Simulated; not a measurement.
# CrCuO4 (Cmcm): from the listed cell to zero pressure, part 2 of 4

Where does the pressure of CrCuO4 (Cmcm) vanish?

DFT r²SCAN, scalar-relativistic, plane waves, PAW. Earlier steps stand in the parts before. The runs add the D3(BJ) dispersion term to the functional named.

## Step 3: Another level, run 2

File input.yaml:

```yaml
crystal:
  lattice:
    - [2.7216139944, -4.4403153279, 0.0]
    - [2.7216139944, 4.4403153279, 0.0]
    - [0.0, 0.0, 5.8921000305]
  atoms:
    - { symbol: Cr, position: [0.6317697316, 0.3682302684, 0.25] }
    - { symbol: Cr, position: [0.3682302684, 0.6317697316, 0.75] }
    - { symbol: Cu, position: [0.0, 0.0, 0.5], spin: 1.0 }
    - { symbol: Cu, position: [0.0, 0.0, 0.0], spin: 1.0 }
    - { symbol: O, position: [0.7420637325, 0.7813882725, 0.75] }
    - { symbol: O, position: [0.2579362675, 0.2186117275, 0.25] }
    - { symbol: O, position: [0.7813882725, 0.7420637325, 0.25] }
    - { symbol: O, position: [0.2186117275, 0.2579362675, 0.75] }
    - { symbol: O, position: [0.2639142271, 0.7360857729, 0.971225277] }
    - { symbol: O, position: [0.7360857729, 0.2639142271, 0.471225277] }
    - { symbol: O, position: [0.2639142271, 0.7360857729, 0.528774723] }
    - { symbol: O, position: [0.7360857729, 0.2639142271, 0.028774723] }
basis:
  ecutwfc: 500
  ecutrho_ratio: 4
kpoints:
  mp_grid: { grid: [6, 6, 4] }
hamiltonian:
  xc: r2scan
  dispersion: d3bj
scf:
  occupations: { method: gaussian, width: 0.05 }
output:
  forces: true
  stress: true
  eigenvalues: true
  populations: true
magnetization:
  spin_polarized: true
relax:
  f_tol: 0.02
  max_steps: 40
  cell: { stress_tol: 0.2, fix: [volume] }
```

Started as:

```console
> dft run input.yaml --threads 8 --pin off --max-ram 22528MiB --backend cpu --events-out ev --progress --plain --runs-dir out
```

What it wrote:

```text
Warning: the engine holds no damping parameters fitted to this dispersion correction and functional, so the run takes those fitted to r2scan beside the three-body term, which d3bj leaves out (hamiltonian.dispersion, under Limitations)
Warning: RAYON_NUM_THREADS=8 ignored (pool sized by the plan → 8); use --threads N
Engine: dft, x86_64-unknown-linux-gnu
Pseudopotentials: kind: paw
Pseudopotential: Cr, paw, valence charge 14, recommended cutoff 500 eV (meta_gga), Cr.paw
Pseudopotential: Cu, paw, valence charge 19, recommended cutoff 500 eV (meta_gga), Cu.paw
Pseudopotential: O, paw, valence charge 6, recommended cutoff 500 eV (meta_gga), O.paw
Functional definition: r2SCAN
  parameter k0 = 0.174
  parameter k1 = 0.065
  parameter a1 = 4.9479
  exchange = r2scan_x(k0 = k0, k1 = k1, a1 = a1)
  correlation = r2scan_c
Crystal: 12 atoms, lattice volume = 142.410 Å³
Basis set: ecut = 500 eV, 3637 PW (Γ), exchange–correlation on 160×160×180 points (64 copies of the dense FFT grid, shifted against one another)
Bands: 70, of which v1, the nominal top of the filled ones, is band 57 counted from 1 (56 counted from 0)
Symmetry: 8 space group operations
Space group: Cmcm (ITA 63), of the structure as read, at distance tolerance 5.2e-5 Å
Magnetic group: BNS 63.457 (UNI 555), of the structure as read, at distance tolerance 5.2e-5 Å
k-points: 39 of 144
Non-local potential: Cr, projectors of the file, l = 0: 3, l = 1: 2, l = 2: 3, l = 3: 1
Non-local potential: Cu, projectors of the file, l = 0: 3, l = 1: 2, l = 2: 3, l = 3: 1
Non-local potential: O, projectors of the file, l = 0: 2, l = 1: 2, l = 2: 1
PAW form: soft (Blöchl's): semilocal exchange-correlation on the pseudo side does not see the compensation charge
PAW frozen core: Cr, regenerated for the run's functional (the file was generated under x = pbe(κ = 0.804, μ = 0.2195149727645171), c = pbe(β = 0.06672455060314922))
PAW frozen core: Cu, regenerated for the run's functional (the file was generated under x = pbe(κ = 0.804, μ = 0.2195149727645171), c = pbe(β = 0.06672455060314922))
PAW frozen core: O, regenerated for the run's functional (the file was generated under x = pbe(κ = 0.804, μ = 0.2195149727645171), c = pbe(β = 0.06672455060314922))
PAW one-centre angular grid: Cr, 590 points (default); XC on 160 Gauss nodes
PAW one-centre angular grid: Cu, 590 points (default); XC on 160 Gauss nodes
PAW one-centre angular grid: O, 302 points (default); XC on 160 Gauss nodes
Initial density: superposition of atomic densities (chi_scale 0.1, normalization cell, long waves kept (reshape's long-wave potential 0.06 eV rms))
Starting moments: Σ|m| = 2 μB on 2 of 12 sites
Initial wavefunctions: pseudopotential atomic-orbital guess
Functional: x = r2scan, c = r2scan; τ floored in thin density (d = 2e-4 eV/Å³)
SCF iter   1: F=—  HF=-24574.844385 eV  |F-HF|=—  |Δ(HF+E_count)|=         —  Δρ=8.31e-2 (↑5.90e-2 ↓8.31e-2)  dr2=2.27e1  dr2_τ=3.60e-1  dr2_m=1.45e0  M=1.465 μB ∫|m|=1.517 μB  β_m=0.30  ethr=3.10e-3  ⟨swp⟩=6.1  Hψ=19639  notcnv=0  defer=16
preconditioner: auto → Kerker (q_TF=auto, 2.629 Å⁻¹)  [metal: Δε(μ)=0.003 eV  Ē_g=10.954 eV  σ=0.050 eV  W_gap=0.03  n_scr=44 (ndim 8)  ℏωp=28.2 eV  f_vac=0.050  D(μ)=9.07/eV (n_scr^D=84)]
spin=Collinear: Kerker preconditioning applied to the charge; magnetization (m = ρ↑ − ρ↓) channel mixes plain (no charge-response kernel on spin).
SCF iter   2: F=—  HF=-24573.093675 eV  |F-HF|=—  |Δ(HF+E_count)|=    1.75e0  Δρ=3.25e-2 (↑2.68e-2 ↓3.25e-2)  dr2=2.57e0  dr2_τ=9.77e-2  dr2_m=2.47e-1  M=1.941 μB ∫|m|=2.014 μB  β_m=0.30  ethr=3.10e-3  ⟨swp⟩=3.0  Hψ=10678  notcnv=0  defer=597  κ⁻¹=1.0e0(r=1)
SCF iter   3: F=—  HF=-24573.409703 eV  |F-HF|=—  |Δ(HF+E_count)|=   3.16e-1  Δρ=2.36e-2 (↑1.86e-2 ↓2.36e-2)  dr2=1.17e0  dr2_τ=2.09e-2  dr2_m=1.28e-1  M=2.000 μB ∫|m|=2.099 μB  β_m=0.30  ethr=2.25e-3  ⟨swp⟩=2.0  Hψ=7122  notcnv=0  defer=599  κ⁻¹=1.6e-2(r=2)
SCF iter   4: F=—  HF=-24573.774516 eV  |F-HF|=—  |Δ(HF+E_count)|=   3.65e-1  Δρ=1.48e-2 (↑1.05e-2 ↓1.48e-2)  dr2=3.79e-1  dr2_τ=1.12e-2  dr2_m=5.98e-2  M=2.000 μB ∫|m|=2.120 μB  β_m=1.00  ethr=1.02e-3  ⟨swp⟩=2.2  Hψ=8042  notcnv=0  defer=603  κ⁻¹=3.8e-3(r=3)
SCF iter   5: F=—  HF=-24573.949586 eV  |F-HF|=—  |Δ(HF+E_count)|=   1.75e-1  Δρ=7.57e-3 (↑4.94e-3 ↓7.57e-3)  dr2=1.45e-1  dr2_τ=1.49e-3  dr2_m=6.21e-3  M=2.000 μB ∫|m|=2.200 μB  β_m=1.00  ethr=3.32e-4  ⟨swp⟩=2.2  Hψ=8375  notcnv=0  defer=605  κ⁻¹=2.9e-3(r=4)
SCF iter   6: F=—  HF=-24574.000783 eV  |F-HF|=—  |Δ(HF+E_count)|=   5.12e-2  Δρ=4.25e-3 (↑3.52e-3 ↓4.25e-3)  dr2=6.58e-2  dr2_τ=7.11e-4  dr2_m=8.85e-4  M=2.000 μB ∫|m|=2.228 μB  β_m=1.00  ethr=1.27e-4  ⟨swp⟩=2.4  Hψ=8406  notcnv=0  defer=606  κ⁻¹=2.8e-5(r=5)
SCF iter   7: F=—  HF=-24574.017341 eV  |F-HF|=—  |Δ(HF+E_count)|=   1.66e-2  Δρ=4.01e-3 (↑2.61e-3 ↓4.01e-3)  dr2=5.25e-2  dr2_τ=7.56e-4  dr2_m=1.45e-3  M=2.000 μB ∫|m|=2.235 μB  β_m=0.30  ethr=5.77e-5  ⟨swp⟩=2.0  Hψ=8576  notcnv=0  defer=604  κ⁻¹=3.1e-6(r=6)
SCF iter   8: F=—  HF=-24574.035816 eV  |F-HF|=—  |Δ(HF+E_count)|=   1.85e-2  Δρ=2.40e-3 (↑1.17e-3 ↓2.40e-3)  dr2=1.20e-2  dr2_τ=1.36e-4  dr2_m=7.02e-4  M=2.000 μB ∫|m|=2.242 μB  β_m=0.30  ethr=4.61e-5  ⟨swp⟩=2.1  Hψ=8009  notcnv=0  defer=604  κ⁻¹=1.2e-6(r=7)
SCF iter   9: F=—  HF=-24574.044155 eV  |F-HF|=—  |Δ(HF+E_count)|=   8.34e-3  Δρ=1.00e-3 (↑4.82e-4 ↓1.00e-3)  dr2=2.75e-3  dr2_τ=1.56e-5  dr2_m=1.98e-4  M=2.000 μB ∫|m|=2.250 μB  β_m=1.20  ethr=1.05e-5  ⟨swp⟩=1.9  Hψ=5138  notcnv=0  defer=604
Mixer restart at iter 9: flushing history
spin-set hold released at iteration 9 (site moments contracting): the magnetisation degrees of freedom join the quasi-Newton model from the next iteration; the mixer history was flushed
SCF iter  10: F=—  HF=-24574.048461 eV  |F-HF|=—  |Δ(HF+E_count)|=   4.31e-3  Δρ=5.38e-4 (↑5.38e-4 ↓3.25e-4)  dr2=8.60e-4  dr2_τ=1.68e-5  dr2_m=7.88e-5  M=2.000 μB ∫|m|=2.262 μB  β_m=1.20  ethr=2.41e-6  ⟨swp⟩=2.0  Hψ=6623  notcnv=0  defer=604  κ⁻¹=1.0e0(r=1)
SCF iter  11: F=—  HF=-24574.050234 eV  |F-HF|=—  |Δ(HF+E_count)|=   1.77e-3  Δρ=2.81e-4 (↑2.62e-4 ↓2.81e-4)  dr2=3.83e-4  dr2_τ=3.95e-6  dr2_m=2.00e-5  M=2.000 μB ∫|m|=2.268 μB  β_m=1.20  ethr=7.54e-7  ⟨swp⟩=2.0  Hψ=7123  notcnv=0  defer=604  κ⁻¹=1.0e-1(r=2)
SCF iter  12: F=—  HF=-24574.052271 eV  |F-HF|=—  |Δ(HF+E_count)|=   2.04e-3  Δρ=2.30e-4 (↑1.88e-4 ↓2.30e-4)  dr2=2.25e-4  dr2_τ=1.96e-6  dr2_m=5.97e-6  M=2.000 μB ∫|m|=2.275 μB  β_m=1.20  ethr=3.36e-7  ⟨swp⟩=2.0  Hψ=8677  notcnv=0  defer=604  κ⁻¹=8.9e-3(r=3)
SCF iter  13: F=—  HF=-24574.053719 eV  |F-HF|=—  |Δ(HF+E_count)|=   1.45e-3  Δρ=2.14e-4 (↑1.17e-4 ↓2.14e-4)  dr2=1.47e-4  dr2_τ=5.92e-7  dr2_m=6.37e-6  M=2.000 μB ∫|m|=2.284 μB  β_m=1.20  ethr=1.98e-7  ⟨swp⟩=2.0  Hψ=9305  notcnv=0  defer=604  κ⁻¹=4.7e-3(r=4)
SCF iter  14: F=—  HF=-24574.053941 eV  |F-HF|=—  |Δ(HF+E_count)|=   2.22e-4  Δρ=1.21e-4 (↑8.91e-5 ↓1.21e-4)  dr2=7.50e-5  dr2_τ=3.90e-7  dr2_m=1.34e-6  M=2.000 μB ∫|m|=2.289 μB  β_m=1.20  ethr=1.29e-7  ⟨swp⟩=2.0  Hψ=8175  notcnv=0  defer=604  κ⁻¹=1.5e-3(r=5)
SCF iter  15: F=—  HF=-24574.054037 eV  |F-HF|=—  |Δ(HF+E_count)|=   9.60e-5  Δρ=1.01e-4 (↑7.07e-5 ↓1.01e-4)  dr2=2.33e-5  dr2_τ=1.23e-7  dr2_m=4.56e-7  M=2.000 μB ∫|m|=2.297 μB  β_m=1.20  ethr=6.58e-8  ⟨swp⟩=2.0  Hψ=9268  notcnv=0  defer=604  κ⁻¹=3.0e-4(r=6)
SCF iter  16: F=—  HF=-24574.054017 eV  |F-HF|=—  |Δ(HF+E_count)|=   2.02e-5  Δρ=7.81e-5 (↑4.77e-5 ↓7.81e-5)  dr2=1.00e-5  dr2_τ=7.82e-8  dr2_m=4.97e-7  M=2.000 μB ∫|m|=2.299 μB  β_m=1.20  ethr=2.04e-8  ⟨swp⟩=2.0  Hψ=8528  notcnv=0  defer=604  κ⁻¹=1.6e-4(r=7)
SCF iter  17: F=—  HF=-24574.054028 eV  |F-HF|=—  |Δ(HF+E_count)|=   1.09e-5  Δρ=2.77e-5 (↑1.60e-5 ↓2.77e-5)  dr2=1.49e-6  dr2_τ=2.05e-8  dr2_m=1.12e-7  M=2.000 μB ∫|m|=2.301 μB  β_m=1.20  ethr=8.81e-9  ⟨swp⟩=2.0  Hψ=9302  notcnv=0  defer=604  κ⁻¹=3.8e-5(r=8)
SCF iter  18: F=—  HF=-24574.054042 eV  |F-HF|=—  |Δ(HF+E_count)|=   1.46e-5  Δρ=1.45e-5 (↑1.29e-5 ↓1.45e-5)  dr2=5.77e-7  dr2_τ=1.14e-8  dr2_m=6.38e-8  M=2.000 μB ∫|m|=2.301 μB  β_m=1.20  ethr=1.31e-9  ⟨swp⟩=2.1  Hψ=9310  notcnv=0  defer=604  κ⁻¹=9.3e-5(r=8)
SCF iter  19: F=—  HF=-24574.054055 eV  |F-HF|=—  |Δ(HF+E_count)|=   1.30e-5  Δρ=1.11e-5 (↑1.11e-5 ↓9.70e-6)  dr2=2.87e-7  dr2_τ=3.26e-9  dr2_m=7.47e-9  M=2.000 μB ∫|m|=2.301 μB  β_m=1.20  ethr=5.06e-10  ⟨swp⟩=2.5  Hψ=9382  notcnv=0  defer=604  κ⁻¹=8.5e-5(r=8)
SCF iter  20: F=—  HF=-24574.054057 eV  |F-HF|=—  |Δ(HF+E_count)|=   1.82e-6  Δρ=5.73e-6 (↑5.40e-6 ↓5.73e-6)  dr2=7.39e-8  dr2_τ=1.28e-9  dr2_m=5.47e-9  M=2.000 μB ∫|m|=2.300 μB  β_m=1.20  ethr=8.77e-11  ⟨swp⟩=8.3  Hψ=25052  notcnv=0  κ⁻¹=8.6e-5(r=8)
SCF iter  21: F=-24574.054057 eV  HF=-24574.054057 eV  |F-HF|=2.52e-8  |Δ(HF+E_count)|=   1.14e-7  Δρ=2.24e-6 (↑2.22e-6 ↓2.24e-6)  dr2=1.38e-8  dr2_τ=2.45e-10  dr2_m=3.36e-10  M=2.000 μB ∫|m|=2.300 μB  ethr=6.49e-11  ⟨swp⟩=3.7  Hψ=15120  notcnv=0
SCF 1 converged in 21 iterations: F = -24574.054057 eV  dr2 = 1.38e-8
relax step   1: F+E_penalty+E_count = -24574.05405729 eV  Δ(F+E_penalty+E_count) = +0.000e0 eV  max|allowed force component| = 5.432e-1 eV/Å  Δτ_max = 0.0000 Å  P = -4.998 GPa  Ω = 142.410 Å³  fix = [volume]  reactions: volume -4.998 GPa  (21 SCF iters, dr2 threshold 1.00e-7 eV, accepted)
[... 17 lines left out ...]
relax step   2: F+E_penalty+E_count = -24574.07687267 eV  Δ(F+E_penalty+E_count) = -2.282e-2 eV  max|allowed force component| = 2.388e-1 eV/Å  Δτ_max = 0.0182 Å  P = -3.609 GPa  Ω = 142.410 Å³  energy of the carried Pulay correction = +4.140e-17 eV  fix = [volume]  reactions: volume -3.609 GPa  (9 SCF iters, dr2 threshold 1.20e-6 eV, accepted)
[... 13 lines left out ...]
relax step   3: F+E_penalty+E_count = -24574.08203619 eV  Δ(F+E_penalty+E_count) = -5.164e-3 eV  max|allowed force component| = 2.017e-2 eV/Å  Δτ_max = 0.0112 Å  P = -2.553 GPa  Ω = 142.410 Å³  energy of the carried Pulay correction = +4.140e-17 eV  fix = [volume]  reactions: volume -2.553 GPa  (8 SCF iters, dr2 threshold 1.20e-6 eV, accepted)
[... 10 lines left out ...]
relax step   4: F+E_penalty+E_count = -24574.08207514 eV  Δ(F+E_penalty+E_count) = -3.895e-5 eV  max|allowed force component| = 6.557e-3 eV/Å  Δτ_max = 0.0005 Å  P = -2.574 GPa  Ω = 142.410 Å³  energy of the carried Pulay correction = +4.140e-17 eV  fix = [volume]  reactions: volume -2.574 GPa  (6 SCF iters, dr2 threshold 2.54e-8 eV, accepted)
[... 10 lines left out ...]
relax step   5: F+E_penalty+E_count = -24574.08205497 eV  Δ(F+E_penalty+E_count) = +2.017e-5 eV  max|allowed force component| = 6.569e-3 eV/Å  Δτ_max = 0.0000 Å  P = -2.572 GPa  Ω = 142.410 Å³  fix = [volume]  reactions: volume -2.572 GPa  stress off target by 3.52e-2 GPa on what of the cell is left free  SCF on the basis re-selected at this cell (its energy is not comparable with the rows above)  (5 SCF iters)
basis re-selected at this cell: Δ(F+E_penalty+E_count) = +2.017e-5 eV, ΔP = +0.002 GPa vs the last step (what re-selecting the basis moved, of the pressure what is left beyond the Pulay correction that the steps carried, after the strain that the cell walked since its last selection, with what the two solves' SCF thresholds leave and, on support functions, any second-order correction that the steps lacked; it is no measure of the basis error at this ecutwfc). This SCF's stress stands 3.52e-2 GPa from its target on what of the cell is left free (relax.cell.stress_tol is 2.00e-1 GPa) and its largest allowed force component is 6.57e-3 eV/Å (relax.f_tol is 2.00e-2 eV/Å): within both
SCF converged after 5 iterations
Stability not checked: this state was not tested for a lower state beside it, because the mixer in use, unlike msr1, does not test its closes by its own steps (another_mixer; see scf.mixing.algorithm and scf.lower_state_search)
Magnetization: 2.0000 μB (58.0000 up, 56.0000 down)
Absolute magnetization: 2.2637 μB (∫|ρ↑−ρ↓|, with the PAW one-centre terms)
Spin contamination: 0.0117 ħ² per cell (⟨S²⟩ above its minimum at these occupations)
Per-site moments (μB) at R_I (Å): [(-0.018171550388251148, 0.6544809710922571), (-0.01817155038825125, 0.6544809710922571), (0.6821681522813996, 0.812295775057105), (0.6821681522814, 0.812295775057105), (0.11248577553707304, 0.7130013749974545), (0.11248577553707304, 0.7130013749974546), (0.11248577553707302, 0.7130013749974545), (0.11248577553707302, 0.7130013749974546), (0.038320973226637814, 0.6544809710922571), (0.038320973226637814, 0.6544809710922573), (0.0383209732266379, 0.6544809710922573), (0.03832097322663778, 0.6544809710922571)]
Free energy (F): -24574.082055 eV
Harris-Foulkes:  -24574.082055 eV  (|F-HF|=9.46e-10)
Internal energy: -24574.082055 eV  (E = F + TS)
E sigma→0 (E₀):  -24574.082055 eV
Fermi energy:    6.613263 eV
--- Per-component energies (eV) ---
  E_band       = -2000.004771
  E_kinetic    = 2665.790540
  E_local      = -18332.110013  (includes V_loc(G=0)·N_el)
  E_nonlocal   = 1317.212514
  E_hartree    = 7735.647837
  E_xc         = -1019.249344
  E_vxc        = -1481.052093  (∫ρ·V_xc dr)
  E_paw        = -7023.088258  (= ΣΔE_a)
  E_vpaw       = -1739.019039  (= ΣTr[D̂ρ^β])
  E_aug_tail   = 0.009090  (compensation charges beyond the density's cutoff)
  E_vtau       = 97.870085  (kinetic-family band-sum trace: ∫τ·v_τ [+ j·A + Jᵃ·Aᵃ] dr)
  E_ewald      = -9915.786578
  E_disp       = -1.105443  (pairwise vdW)
  E_core_change = -1.402398  (= ΣΔE_core)
  E_smearing   = -0.000000  (= −TS)
  E_closure    = -0.000000  (closes the sum)
  Σ components = -24574.082055   (vs F -24574.082055, Δ=0.00e0)
--- Forces (eV/Å), atoms counted from 1 ---
  atom   1  Cr     0.00000000     0.00427293     0.00000000
  atom   2  Cr     0.00000000    -0.00427293     0.00000000
  atom   3  Cu    -0.00000000     0.00000000     0.00000000
  atom   4  Cu     0.00000000     0.00000000     0.00000000
  atom   5  O      0.00656930    -0.00072919     0.00000000
  atom   6  O     -0.00656930     0.00072919     0.00000000
  atom   7  O      0.00656930     0.00072919     0.00000000
  atom   8  O     -0.00656930    -0.00072919     0.00000000
  atom   9  O      0.00000000     0.00078750     0.00052306
  atom  10  O      0.00000000    -0.00078750     0.00052306
  atom  11  O      0.00000000     0.00078750    -0.00052306
  atom  12  O      0.00000000    -0.00078750    -0.00052306
  max |Σ_I F_I| component: 4.16e-17 eV/Å
--- Stress (GPa, compression-positive) ---
       -2.573086       0.000000       0.000000
        0.000000      -2.536891       0.000000
        0.000000       0.000000      -2.606389
  P = ⅓ Tr σ = -2.5721 GPa (-25.721 kbar)
--- Band table (eV; the first three rows and the last of 78) ---
  k-point 0 ↑: bands = ["-110.6532", "-110.6527", "-69.5713", "-69.5711", "-66.9315", "-66.9221", "-66.8983", "-66.8971", "-65.5027", "-65.5018", "-39.9048", "-39.9017", "-39.7898", "-39.7881", "-39.6500", "-39.6498", "-13.6520", "-12.9879", "-12.6508", "-12.5491", "-12.4117", "-12.3286", "-12.1993", "-11.9275", "-0.3352", "-0.1102", "0.2653", "0.3498", "0.5832", "0.7907", "0.8552", "1.1310", "1.3707", "1.4051", "1.5831", "1.6031", "1.7902", "1.8714", "2.1691", "3.0515", "3.0932", "3.1516", "3.2819", "3.5092", "3.6860", "3.8641", "3.8703", "3.8893", "3.9133", "3.9250", "3.9843", "4.2644", "4.5785", "4.6679", "4.7004", "5.3100", "5.3668", "5.7047", "7.7192", "8.3927", "8.5302", "8.6386", "9.7730", "9.9716", "10.1056", "10.1218", "10.2339", "10.7016", "11.8843", "16.3008"]
[... 3 lines left out ...]
--- Relaxed structure (4 steps of the walk, 4 accepted, 1 SCFs on fresh bases) ---
  F+E_penalty+E_count = -24574.08205497 eV   max|allowed force component| = 6.569e-3 eV/Å   (the final SCF, on the basis selected at the relaxed cell)
  cell:  # Å, volume = 142.4100 Å³
    - [2.7115529186459395, -4.451458125651632, 0.0]
    - [2.7115529186459395, 4.451458125651632, 0.0]
    - [0.0, 0.0, 5.8991586524626864]
  atoms:
    - { symbol: Cr, position: [0.6332367294688726, 0.36676327053112734, 0.24999999999999997] }
    - { symbol: Cr, position: [0.36676327053112734, 0.6332367294688726, 0.7499999999999999] }
    - { symbol: Cu, position: [-6.582955427422618e-21, 9.695200400431859e-21, 0.49999999999999994] }
    - { symbol: Cu, position: [-6.582955427422618e-21, 9.695200400431859e-21, 2.6068007497107236e-20] }
    - { symbol: O, position: [0.7393656004625171, 0.7853594603927194, 0.7499999999999999] }
    - { symbol: O, position: [0.26063439953748274, 0.2146405396072805, 0.24999999999999997] }
    - { symbol: O, position: [0.7853594603927194, 0.7393656004625171, 0.24999999999999997] }
    - { symbol: O, position: [0.2146405396072805, 0.26063439953748274, 0.7499999999999999] }
    - { symbol: O, position: [0.2628529032550266, 0.7371470967449734, 0.9685073079036111] }
    - { symbol: O, position: [0.7371470967449734, 0.2628529032550266, 0.4685073079036112] }
    - { symbol: O, position: [0.2628529032550266, 0.7371470967449734, 0.5314926920963886] }
    - { symbol: O, position: [0.7371470967449734, 0.2628529032550266, 0.03149269209638878] }
--- Löwdin populations: 12 sites ---
  site symbol       q [e]    m [muB]
     0     Cr     12.6178    -0.0303
     1     Cr     12.6178    -0.0303
     2     Cu     17.6877     0.6186
     3     Cu     17.6877     0.6186
     4      O      6.7452     0.1493
     5      O      6.7452     0.1493
     6      O      6.7452     0.1493
     7      O      6.7452     0.1493
     8      O      6.4589     0.0527
     9      O      6.4589     0.0527
    10      O      6.4589     0.0527
    11      O      6.4589     0.0527
  spilling = 0.005025 (of n_electrons = 114.000000)
```

Wall time 34 s (8 threads of Intel Xeon 6975P-C (Granite Rapids), shared host); peak memory 1.7 GiB.

How the relaxation went:

| step | energy from step 1 (meV/atom) | largest force component (eV/Å) | pressure (GPa) | volume (Å³/atom) |
| --- | --- | --- | --- | --- |
| 1 | 0.0 | 0.543 | -5.00 | 11.867 |
| 2 | -1.9 | 0.239 | -3.61 | 11.867 |
| 3 | -2.3 | 0.020 | -2.55 | 11.867 |
| 4 | -2.3 | 0.007 | -2.57 | 11.867 |
| 5 | -2.3 | 0.007 | -2.57 | 11.867 |

Step 1 is the start. Step 5 repeats the geometry before it on a plane-wave basis chosen anew for the final cell, which leaves the energy as it was. The run keeps the 8 symmetry operations that it found, so it can't reach a distortion that breaks them.

Result: volume 11.867 Å³/atom, pressure -2.57 GPa, gap on the mesh 0.67 eV, moments in the atoms' spheres Cu 0.68; O 0.11 μB.

(Continued in part 3 of 4.)
